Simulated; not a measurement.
# CHClGe (singlet): correlated methods under varied settings at a displaced geometry (v2), part 2 of 2

Gaussian basis; the settings change from run to run. Earlier steps stand in the parts before.

**7. BCCD(T) on RHF/def2-mTZVP**

in.yaml reads:

```yaml
crystal:
  periodic: [false, false, false]
  atoms:
    - {symbol: C, position_ang: [0.124765, -0.788783, 1.820650]}
    - {symbol: Ge, position_ang: [-0.040109, 0.270489, 0.450577]}
    - {symbol: Cl, position_ang: [0.036511, -0.267143, -1.622893]}
    - {symbol: H, position_ang: [0.119620, -0.697943, 2.916093]}
basis:
  gaussian: {orbitals: def2-mTZVP, fitting: {mean_field: def2-universal-jkfit}}
magnetization: {spin_polarized: false}
correlation: {method: bccd_t, electrons: outside_noble_gas}
accuracy: high
```

Launch:

```
$ dft run in.yaml --threads 1 --pin off --events-out ev --progress --plain --max-ram 2393MiB
```

What it wrote:

```text
Functional definition: HF
  name "HF"
  cite "Fock, Z. Phys. 61, 126 (1930) doi:10.1007/BF01340294"
  parent pbe
  exchange = exact_x
  correlation = 0
487 factors; integrals over basis functions are off by at most 3.6e-1 eV
mean field evaluation 1: about -70017.1046 eV, gradient 3.1e1 eV
mean field evaluation 2: about -70017.0226 eV, gradient 3.5e1 eV
mean field evaluation 4: about -70020.5129 eV, gradient 1.9e0 eV
mean field evaluation 8: about -70020.5929 eV, gradient 2.8e-3 eV
mean field evaluation 16: about -70020.5785 eV, gradient 6.2e-1 eV
mean field evaluation 32: about -70018.0394 eV, gradient 1.0e-2 eV
mean field -70020.59292354 eV, -2573.2093282775 hartree, gradient 1.3e-8 eV, S^2 0.000000; 2 other end points of the search recorded, 0 dependent functions left out; unrestricted orbitals would lower it
mean field evaluation 64: about -70021.5109 eV, gradient 3.0e-2 eV
determinant -70020.59292354 eV, -2573.2093282775 hartree, with singles and doubles -70031.17223382 eV, -2573.5981107594 hartree
determinant -70018.03940467 eV, -2573.1154881899 hartree, with singles and doubles -70027.65026983 eV, -2573.4686809702 hartree
20 core orbitals not correlated: weight in the atoms' cores, before any rotation towards them, 0.998 or more for the frozen orbitals, at most 0.001 for the correlated occupied ones
reference -70020.59292354 eV, -2573.2093282775 hartree; 8, 8 occupied and 52, 52 virtual orbitals, 487 factors
second order -9.57845651 eV of doubles, -0.00000000 eV of singles
cycle   1  -10.43669149 eV  change   -9.6e-2 eV  update   5.7e-2
cycle   2  -10.50703284 eV  change   -7.0e-2 eV  update   2.3e-2
cycle   3  -10.52079789 eV  change   -1.4e-2 eV  update   9.0e-3
cycle   4  -10.50839620 eV  change    1.2e-2 eV  update   4.7e-3
cycle   5  -10.51028515 eV  change   -1.9e-3 eV  update   2.6e-3
cycle   6  -10.51092971 eV  change   -6.4e-4 eV  update   1.3e-3
cycle   7  -10.51097421 eV  change   -4.5e-5 eV  update   3.9e-4
cycle   8  -10.51086777 eV  change    1.1e-4 eV  update   1.8e-4
cycle   9  -10.51083790 eV  change    3.0e-5 eV  update   8.2e-5
cycle  10  -10.51080914 eV  change    2.9e-5 eV  update   3.4e-5
cycle  11  -10.51079051 eV  change    1.9e-5 eV  update   1.4e-5
cycle  12  -10.51079481 eV  change   -4.3e-6 eV  update   7.7e-6
cycle  13  -10.51079194 eV  change    2.9e-6 eV  update   4.0e-6
cycle  14  -10.51079352 eV  change   -1.6e-6 eV  update   2.5e-6
cycle  15  -10.51079343 eV  change    8.6e-8 eV  update   1.7e-6
cycle  16  -10.51079284 eV  change    5.9e-7 eV  update   1.2e-6
cycle  17  -10.51079270 eV  change    1.4e-7 eV  update   7.3e-7
cycle  18  -10.51079300 eV  change   -3.0e-7 eV  update   3.0e-7
cycle  19  -10.51079292 eV  change    8.6e-8 eV  update   1.4e-7
cycle  20  -10.51079297 eV  change   -5.2e-8 eV  update   8.0e-8
cycle  21  -10.51079475 eV  change   -1.8e-6 eV  update   3.0e-7
cycle  22  -10.51079458 eV  change    1.7e-7 eV  update   1.4e-7
cycle  23  -10.51079491 eV  change   -3.3e-7 eV  update   7.9e-8
cycle  24  -10.51079491 eV  change   -1.9e-9 eV  update   3.7e-8
cycle  25  -10.51079491 eV  change    2.9e-9 eV  update   1.4e-8
cycle  26  -10.51079491 eV  change   -6.1e-9 eV  update   6.5e-9
cycle  27  -10.51079491 eV  change   9.0e-10 eV  update   3.1e-9
cycle  28  -10.51079491 eV  change   -1.0e-9 eV  update   1.3e-9
perturbative correction -0.64498325 eV, -0.0237026974 hartree
Total energy: -70031.74870170 eV, -2573.6192955634 hartree
```

Run time: 6 s. Hardware: 1 thread of Intel Xeon 6975P-C, shared host.

From the report: correlation -11.1558 eV; largest double amplitude 0.17.

**8. CCSD/cc-pVDZ**

Changes to in.yaml since step 7:

```diff
@@ -8,5 +8,6 @@
 basis:
-  gaussian: {orbitals: def2-mTZVP, fitting: {mean_field: def2-universal-jkfit}}
+  gaussian: {orbitals: cc-pVDZ}
 magnetization: {spin_polarized: false}
-correlation: {method: bccd_t, electrons: outside_noble_gas}
-accuracy: high
+hamiltonian: {xc: {name: B3LYP}}
+correlation: {method: ccsd, electrons: all}
+scf: {lower_state_search: off}
```

Same command.

What it wrote:

```text
Functional definition: B3LYP
  name "B3LYP"
  cite "Stephens, Devlin, Chabalowski & Frisch, J. Phys. Chem. 98, 11623 (1994) doi:10.1021/j100096a001"
  cite "Becke, Phys. Rev. A 38, 3098 (1988) doi:10.1103/PhysRevA.38.3098"
  cite "Lee, Yang & Parr, Phys. Rev. B 37, 785 (1988) doi:10.1103/PhysRevB.37.785"
  cite "Vosko, Wilk & Nusair, Can. J. Phys. 58, 1200 (1980) doi:10.1139/p80-159"
  parameter a0 = 0.2
  parameter ax = 0.72
  parameter ac = 0.81
  exchange = (1 - a0 - ax)*slater_x + ax*b88_x + a0*exact_x
  correlation = (1 - ac)*vwn_rpa_c + ac*lyp_c
these checks for a lower state are left out or cut short: stability, starts, cluster_reference, orbital_swaps, neighbouring_geometries, increment
700 factors; integrals over basis functions are off by at most 7.5e-4 eV
mean field evaluation 1: about -70079.6293 eV, gradient 6.4e1 eV
mean field evaluation 2: about -70079.6678 eV, gradient 6.4e1 eV
mean field evaluation 4: about -70091.3362 eV, gradient 1.4e1 eV
mean field evaluation 8: about -70092.1591 eV, gradient 5.6e-1 eV
mean field evaluation 16: about -70092.1647 eV, gradient 2.4e-4 eV
mean field -70092.16469782 eV, -2575.8395424692 hartree, gradient 5.1e-6 eV, S^2 0.000000; 0 other end points of the search recorded, 0 dependent functions left out
reference -70018.74938521 eV, -2573.1415794934 hartree; 28, 28 occupied and 36, 36 virtual orbitals, 700 factors
second order -11.70022620 eV of doubles, -0.60983036 eV of singles
cycle   1  -11.35587300 eV  change    9.3e-1 eV  update   1.7e-1
cycle   2  -11.93955626 eV  change   -5.8e-1 eV  update   8.3e-2
cycle   3  -12.10160399 eV  change   -1.6e-1 eV  update   2.8e-2
cycle   4  -12.13195009 eV  change   -3.0e-2 eV  update   1.5e-2
cycle   5  -12.13627990 eV  change   -4.3e-3 eV  update   7.6e-3
cycle   6  -12.13477686 eV  change    1.5e-3 eV  update   2.9e-3
cycle   7  -12.13223136 eV  change    2.5e-3 eV  update   1.4e-3
cycle   8  -12.13211999 eV  change    1.1e-4 eV  update   6.2e-4
cycle   9  -12.13204807 eV  change    7.2e-5 eV  update   2.9e-4
cycle  10  -12.13180397 eV  change    2.4e-4 eV  update   9.4e-5
cycle  11  -12.13186184 eV  change   -5.8e-5 eV  update   4.0e-5
Total energy: -70030.88124705 eV, -2573.5874171927 hartree
Checks for a lower state left out: stability, starts, cluster_reference, orbital_swaps, neighbouring_geometries, increment
```

It took 4.3 s on 1 thread of Intel Xeon 6975P-C, shared host.

From the report: correlation -12.1319 eV; T1 0.011; largest double amplitude 0.17. The orbitals are Kohn-Sham ones, so correlation energy and T1 don't compare with those on Hartree-Fock orbitals.

**9. CISD/cc-pVDZ**

Changes to in.yaml since step 8:

```diff
@@ -9,5 +9,3 @@
   gaussian: {orbitals: cc-pVDZ}
-magnetization: {spin_polarized: false}
-hamiltonian: {xc: {name: B3LYP}}
-correlation: {method: ccsd, electrons: all}
-scf: {lower_state_search: off}
+correlation: {active_space: {ras: {orbitals: [8, 0, 36], electrons: 16, max_holes: 2, max_particles: 2}, fixed_orbitals: true}}
+scf: {lower_state_search: full}
```

The command is unchanged.

What it wrote:

```text
Functional definition: HF
  name "HF"
  cite "Fock, Z. Phys. 61, 126 (1930) doi:10.1007/BF01340294"
  parent pbe
  exchange = exact_x
  correlation = 0
700 factors; integrals over basis functions are off by at most 7.5e-4 eV
mean field evaluation 1: about -70016.8432 eV, gradient 2.6e1 eV
mean field evaluation 2: about -70016.8500 eV, gradient 2.6e1 eV
mean field evaluation 4: about -70019.3900 eV, gradient 2.9e0 eV
mean field evaluation 8: about -70019.5436 eV, gradient 1.4e-1 eV
mean field evaluation 16: about -70019.1812 eV, gradient 6.5e0 eV
mean field -70019.54407491 eV, -2573.1707838012 hartree, gradient 2.5e-6 eV, S^2 0.000000; 1 other end points of the search recorded, 0 dependent functions left out
reference -70019.54407491 eV, -2573.1707838012 hartree; 28, 28 occupied and 36, 36 virtual orbitals, 700 factors
state -70028.54607915 eV, -2573.5016013555 hartree
Total energy: -70028.54607915 eV, -2573.5016013555 hartree
```

It took 3.1 s on 1 thread of Intel Xeon 6975P-C, shared host.

From the report: 118,801 determinants.

**10. CCSDT on RHF/STO-3G**

Changes to in.yaml since step 9:

```diff
@@ -8,4 +8,5 @@
 basis:
-  gaussian: {orbitals: cc-pVDZ}
-correlation: {active_space: {ras: {orbitals: [8, 0, 36], electrons: 16, max_holes: 2, max_particles: 2}, fixed_orbitals: true}}
-scf: {lower_state_search: full}
+  gaussian: {orbitals: STO-3G}
+magnetization: {spin_polarized: false}
+correlation: {method: ccsdt, electrons: outside_noble_gas}
+output: {forces: true}
```

The command is unchanged.

What it wrote:

```text
Functional definition: HF
  name "HF"
  cite "Fock, Z. Phys. 61, 126 (1930) doi:10.1007/BF01340294"
  parent pbe
  exchange = exact_x
  correlation = 0
494 factors; integrals over basis functions are off by at most 3.6e-8 eV
mean field evaluation 1: about -69229.7456 eV, gradient 1.2e1 eV
mean field evaluation 2: about -69229.7739 eV, gradient 1.2e1 eV
mean field evaluation 4: about -69230.6093 eV, gradient 3.6e0 eV
mean field evaluation 8: about -69230.7182 eV, gradient 3.9e-2 eV
mean field evaluation 16: about -69230.5827 eV, gradient 3.6e0 eV
mean field evaluation 32: about -69227.5758 eV, gradient 6.3e-4 eV
mean field -69230.71784920 eV, -2544.1819546920 hartree, gradient 9.5e-7 eV, S^2 0.000000; 1 other end points of the search recorded, 0 dependent functions left out; unrestricted orbitals would lower it
determinant -69230.71784920 eV, -2544.1819546920 hartree, with singles and doubles -69235.26720282 eV, -2544.3491403542 hartree
determinant -69227.57575705 eV, -2544.0664849353 hartree, with singles and doubles -69229.85837157 eV, -2544.1503694719 hartree
mean field evaluation 64: about -69230.6780 eV, gradient 7.7e-1 eV
mean field evaluation 96: about -69229.6800 eV, gradient 1.1e1 eV
mean field evaluation 128: about -69230.4375 eV, gradient 1.5e1 eV
unrestricted determinant -69232.40745030 eV, -2544.2440463872 hartree, S^2 1.4744
20 core orbitals not correlated, not the lowest: weight in the atoms' cores, before any rotation towards them, 0.902 or more for the frozen orbitals, at most 0.052 for the correlated occupied ones
reference -69230.71784920 eV, -2544.1819546920 hartree; 8, 8 occupied and 5, 5 virtual orbitals, 494 factors
second order -3.39541404 eV of doubles, -0.00000000 eV of singles
cycle   1  -3.55023368 eV  change   -1.5e-1 eV  update   1.8e-1
cycle   2  -4.15148425 eV  change   -6.0e-1 eV  update   9.5e-2
cycle   3  -4.69080177 eV  change   -5.4e-1 eV  update   7.6e-2
cycle   4  -4.72291112 eV  change   -3.2e-2 eV  update   3.3e-2
cycle   5  -4.73989735 eV  change   -1.7e-2 eV  update   1.9e-2
cycle   6  -4.78891894 eV  change   -4.9e-2 eV  update   9.2e-3
cycle   7  -4.80731564 eV  change   -1.8e-2 eV  update   5.7e-3
cycle   8  -4.79429225 eV  change    1.3e-2 eV  update   2.2e-3
cycle   9  -4.79965192 eV  change   -5.4e-3 eV  update   1.3e-3
cycle  10  -4.80513182 eV  change   -5.5e-3 eV  update   6.2e-4
cycle  11  -4.80326746 eV  change    1.9e-3 eV  update   3.2e-4
cycle  12  -4.80309149 eV  change    1.8e-4 eV  update   1.4e-4
cycle  13  -4.80293913 eV  change    1.5e-4 eV  update   7.8e-5
cycle  14  -4.80291703 eV  change    2.2e-5 eV  update   4.3e-5
cycle  15  -4.80290838 eV  change    8.6e-6 eV  update   2.1e-5
cycle  16  -4.80291298 eV  change   -4.6e-6 eV  update   9.7e-6
cycle  17  -4.80291248 eV  change    5.0e-7 eV  update   6.8e-6
cycle  18  -4.80291016 eV  change    2.3e-6 eV  update   1.5e-6
cycle  19  -4.80290997 eV  change    1.8e-7 eV  update   8.0e-7
the calculation of the forces begins
Total energy: -69235.52075917 eV, -2544.3584583780 hartree
Atom 0 at     0.124765    -0.788783     1.820650 Å, force    -0.388383     2.509956    -4.054955 eV/Å
Atom 1 at    -0.040109     0.270489     0.450577 Å, force     0.387433    -2.467058     3.690472 eV/Å
Atom 2 at     0.036511    -0.267143    -1.622893 Å, force     0.015343    -0.121754    -0.131444 eV/Å
Atom 3 at     0.119620    -0.697943     2.916093 Å, force    -0.014393     0.078856     0.495927 eV/Å
Dipole moment:    -0.026688     0.184406     0.425210 e Å
```

It took 2.2 s on 1 thread of Intel Xeon 6975P-C, shared host.

From the report: correlation -4.8029 eV; T1 0.070; largest double amplitude 0.27.

**11. The runs in one table**

```
                           level         correlated  functions  energy (eV)   time
              MP2 on RHF/cc-pVDZ  outside noble gas         64  -70028.9310  2.6 s
             CCSDT on RHF/STO-3G  outside noble gas         33  -69235.5208  2.2 s
          CCSD(T) on UHF/cc-pVDZ  outside noble gas         64  -70030.5541  2.8 s
                      HF/cc-pVDZ                            64  -70019.5441  1.1 s
                      HF/cc-pVDZ                            64  -70019.5441  1.7 s
       BCCD(T) on RHF/def2-mTZVP  outside noble gas         80  -70031.7487    6 s
CCSD/cc-pVDZ (on B3LYP orbitals)                all         64  -70030.8812  4.3 s
                    CISD/cc-pVDZ  outside noble gas         64  -70028.5461  3.1 s
             CCSDT on RHF/STO-3G  outside noble gas         33  -69235.5208  2.2 s
```

**12. Summary of results**

This closing draws on all 2 parts.

| quantity | value |
| --- | --- |
| runs | 9 |
| quickest | HF/cc-pVDZ, 1.1 s |
| slowest | BCCD(T) on RHF/def2-mTZVP, 6 s |

What this shows: Total energies in different bases, with other cores or another treatment of relativity can't be set against each other. BCCD(T) on RHF/def2-mTZVP took 6 times as long as HF/cc-pVDZ; the jobs differ in more than the method.
